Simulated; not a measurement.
# SnH2+ (doublet): correlated methods under varied settings at scale of all distances = 1.506

Aim: run SnH2+ (doublet) at one geometry under a spread of methods and options, and see what each costs and gives.

The runs use an electronic-structure code, Gaussian basis; the settings change from run to run.

9 further runs of the same task are left out: 7 that didn't finish, 2 set aside as unsound or not needed.

### 1 The geometry

The geometry derives from a PBE0/def2-TZVP stationary point (not a proven minimum). All distances are scaled together. No spin-orbit coupling is included. Elements past krypton take def2 core potentials.

3 atoms, charge 1, spin multiplicity 2.

Atoms are counted from 1 here; the program's logs count them from 0.

No contacts short enough for the rule that draws bonds.

### 2 MP2 on UHF/def2-mTZVP

in.yaml reads:

```yaml
crystal:
  periodic: [false, false, false]
  atoms:
    - {symbol: Sn, position_ang: [0.000000, 0.000000, 0.000000]}
    - {symbol: H, position_ang: [0.000000, 0.000000, -2.493032]}
    - {symbol: H, position_ang: [0.000000, 0.000000, 2.493032]}
basis:
  gaussian: {orbitals: def2-mTZVP, point_charges: [{charge: -0.50, position_ang: [2.860, 0.833, 0.517]}]}
total_charge: 1
magnetization: {spin_polarized: true, initial_magnetization: 1}
correlation: {method: mp2, electrons: valence}
output: {forces: true}
```

Launch:

```bash
> dft run in.yaml --threads 1 --pin off --events-out ev --progress --plain --max-ram 2393MiB
```

What it wrote:

```text
Functional definition: HF
  name "HF"
  cite "Fock, Z. Phys. 61, 126 (1930) doi:10.1007/BF01340294"
  parent pbe
  exchange = exact_x
  correlation = 0
504 factors; integrals over basis functions are off by at most 1.6e-4 eV
mean field evaluation 1: about -5827.1944 eV, gradient 6.6e0 eV
mean field evaluation 2: about -5827.2105 eV, gradient 6.6e0 eV
mean field evaluation 4: about -5828.5304 eV, gradient 2.6e0 eV
mean field evaluation 8: about -5828.8364 eV, gradient 6.7e-3 eV
mean field evaluation 16: about -5827.5110 eV, gradient 5.3e0 eV
mean field evaluation 32: about -5828.0205 eV, gradient 1.3e-1 eV
mean field evaluation 64: about -5827.9214 eV, gradient 1.1e-1 eV
mean field evaluation 96: about -5828.0904 eV, gradient 5.8e-1 eV
mean field -5828.83642678 eV, -214.2057877570 hartree, gradient 2.5e-6 eV, S^2 1.187390; 12 other end points of the search recorded, 0 dependent functions left out
4 core orbitals not correlated: weight in the atoms' cores, before any rotation towards them, 1.000 or more for the frozen orbitals, at most 0.000 for the correlated occupied ones
reference -5828.83642678 eV, -214.2057877570 hartree; 8, 7 occupied and 30, 31 virtual orbitals, 504 factors
second order -2.51815757 eV of doubles, -0.00000000 eV of singles
the calculation of the forces begins
Total energy: -5831.35458435 eV, -214.2983283409 hartree
Atom 0 at     0.000000     0.000000     0.000000 Å, force     0.995214     0.289865     0.153420 eV/Å
Atom 1 at     0.000000     0.000000    -2.493032 Å, force     0.009657     0.002813     0.898834 eV/Å
Atom 2 at     0.000000     0.000000     2.493032 Å, force    -0.030477    -0.008877    -0.841129 eV/Å
Dipole moment:     0.172242     0.050167     0.060014 e Å
```

Wall time 1.6 s (1 thread of Arm Neoverse V1, shared host).

From the report: ⟨S²⟩ of the determinant 1.187 (pure doublet: 0.75).

### 3 CISD/def2-TZVP

in.yaml reads:

```yaml
crystal:
  periodic: [false, false, false]
  atoms:
    - {symbol: Sn, position_ang: [0.000000, 0.000000, 0.000000]}
    - {symbol: H, position_ang: [0.000000, 0.000000, -2.493032]}
    - {symbol: H, position_ang: [0.000000, 0.000000, 2.493032]}
basis:
  gaussian: {orbitals: def2-TZVP}
total_charge: 1
magnetization: {spin_polarized: false, initial_magnetization: 1}
correlation: {active_space: {ras: {orbitals: [2, 1, 50], electrons: 5, max_holes: 2, max_particles: 2}, fixed_orbitals: true}}
scf: {lower_state_search: off}
output: {forces: true}
```

Launched as before.

What it wrote, cut to the lines that bear on the results:

```text
Functional definition: HF
  name "HF"
  cite "Fock, Z. Phys. 61, 126 (1930) doi:10.1007/BF01340294"
  parent pbe
[...]
578 factors; integrals over basis functions are off by at most 1.0e-3 eV
[...]
mean field -5825.46543429 eV, -214.0819060679 hartree, gradient 2.8e-6 eV, S^2 0.750000; 1 other end points of the search recorded, 0 dependent functions left out
reference -5825.46543429 eV, -214.0819060679 hartree; 12, 11 occupied and 50, 51 virtual orbitals, 578 factors
state -5828.09914655 eV, -214.1786932083 hartree
[...]
WARN: the results are in doubt because the forces break the atoms' symmetry
Total energy: -5828.09914655 eV, -214.1786932083 hartree
Atom 0 at     0.000000     0.000000     0.000000 Å, force    -0.000000     0.000000    -1.011459 eV/Å
Atom 1 at     0.000000     0.000000    -2.493032 Å, force     0.000000    -0.000000     1.655242 eV/Å
Atom 2 at     0.000000     0.000000     2.493032 Å, force     0.000000    -0.000000    -0.643783 eV/Å
Dipole moment:    -0.000000    -0.000000     0.089113 e Å
In doubt: the forces break the atoms' symmetry
Checks for a lower state left out: starts, cluster_reference, orbital_swaps, neighbouring_geometries, increment
```

Wall time 4.4 s (1 thread of Arm Neoverse V1, shared host); peak memory 0.34 GiB.

From the report: 8,735 determinants. The program marks this result as in doubt; its last lines say why.

### 4 BCCD(T)/def2-TZVP

in.yaml reads:

```yaml
crystal:
  periodic: [false, false, false]
  atoms:
    - {symbol: Sn, position_ang: [0.000000, 0.000000, 0.000000]}
    - {symbol: H, position_ang: [0.000000, 0.000000, -2.493032]}
    - {symbol: H, position_ang: [0.000000, 0.000000, 2.493032]}
basis:
  gaussian: {orbitals: def2-TZVP, fitting: {mean_field: def2-universal-jkfit}}
total_charge: 1
magnetization: {spin_polarized: true, initial_magnetization: 1}
hamiltonian: {xc: {name: r2SCAN}, pseudopotentials: {relativity: scalar}}
correlation: {method: bccd_t, electrons: outside_noble_gas}
```

The command is unchanged.

What it wrote, cut to the lines that bear on the results:

```text
Functional definition: r2SCAN
  name "r2SCAN"
  cite "Furness, Kaplan, Ning, Perdew & Sun, J. Phys. Chem. Lett. 11, 8208 (2020) doi:10.1021/acs.jpclett.0c02405"
  cite "Furness, Kaplan, Ning, Perdew & Sun, J. Phys. Chem. Lett. 11, 9248 (2020) doi:10.1021/acs.jpclett.0c03077"
  parent r2scan
[...]
254 factors; integrals over basis functions are off by at most 1.0e0 eV
[...]
mean field -5853.94929614 eV, -215.1286686837 hartree, gradient 5.3e-6 eV, S^2 0.917737; 6 other end points of the search recorded, 0 dependent functions left out
9 core orbitals not correlated: weight in the atoms' cores, before any rotation towards them, 1.000 or more for the frozen orbitals, at most 0.000 for the correlated occupied ones
reference -5825.73816701 eV, -214.0919288104 hartree; 3, 2 occupied and 50, 51 virtual orbitals, 254 factors
second order -1.59456605 eV of doubles, -0.24023648 eV of singles
cycle   1  -2.11790666 eV  change   -2.8e-1 eV  update   6.3e-2
[...]
cycle  12  -2.43481374 eV  change   -1.9e-6 eV  update   2.7e-6
perturbative correction -0.07684184 eV, -0.0028238855 hartree
Total energy: -5828.24982259 eV, -214.1842304506 hartree
Relativity: scalar
```

It took 12 s on 1 thread of Arm Neoverse V1, shared host.

From the report: ⟨S²⟩ of the determinant 0.918 (pure doublet: 0.75); correlation -2.5117 eV; largest double amplitude 0.22.

### 5 All runs side by side

Where basis and cores are those of an earlier FCI/def2-TZVP run (-5828.4045 eV), and the state is the same kind, the miss against it is given. † marks a result that the program doubts.

| level | correlated | functions | energy (eV) | from FCI (meV) | time |
| --- | --- | --- | --- | --- | --- |
| MP2 on UHF/def2-mTZVP (beside a point charge) | valence | 42 | -5831.3546 |  | 1.6 s |
| CISD/def2-TZVP † | outside noble gas | 62 | -5828.0991 | 305.4 | 4.4 s |
| BCCD(T)/def2-TZVP (on r2SCAN orbitals, relativity set) | outside noble gas | 62 | -5828.2498 |  | 12 s |

### 6 Summary of results

| quantity | value |
| --- | --- |
| runs | 3 |
| quickest | MP2 on UHF/def2-mTZVP (beside a point charge), 1.6 s |
| slowest | BCCD(T)/def2-TZVP (on r2SCAN orbitals, relativity set), 12 s |

Total energies in different bases, with other cores or another treatment of relativity can't be set against each other. BCCD(T)/def2-TZVP (on r2SCAN orbitals, relativity set) took 7 times as long as MP2 on UHF/def2-mTZVP (beside a point charge); the jobs differ in more than the method.
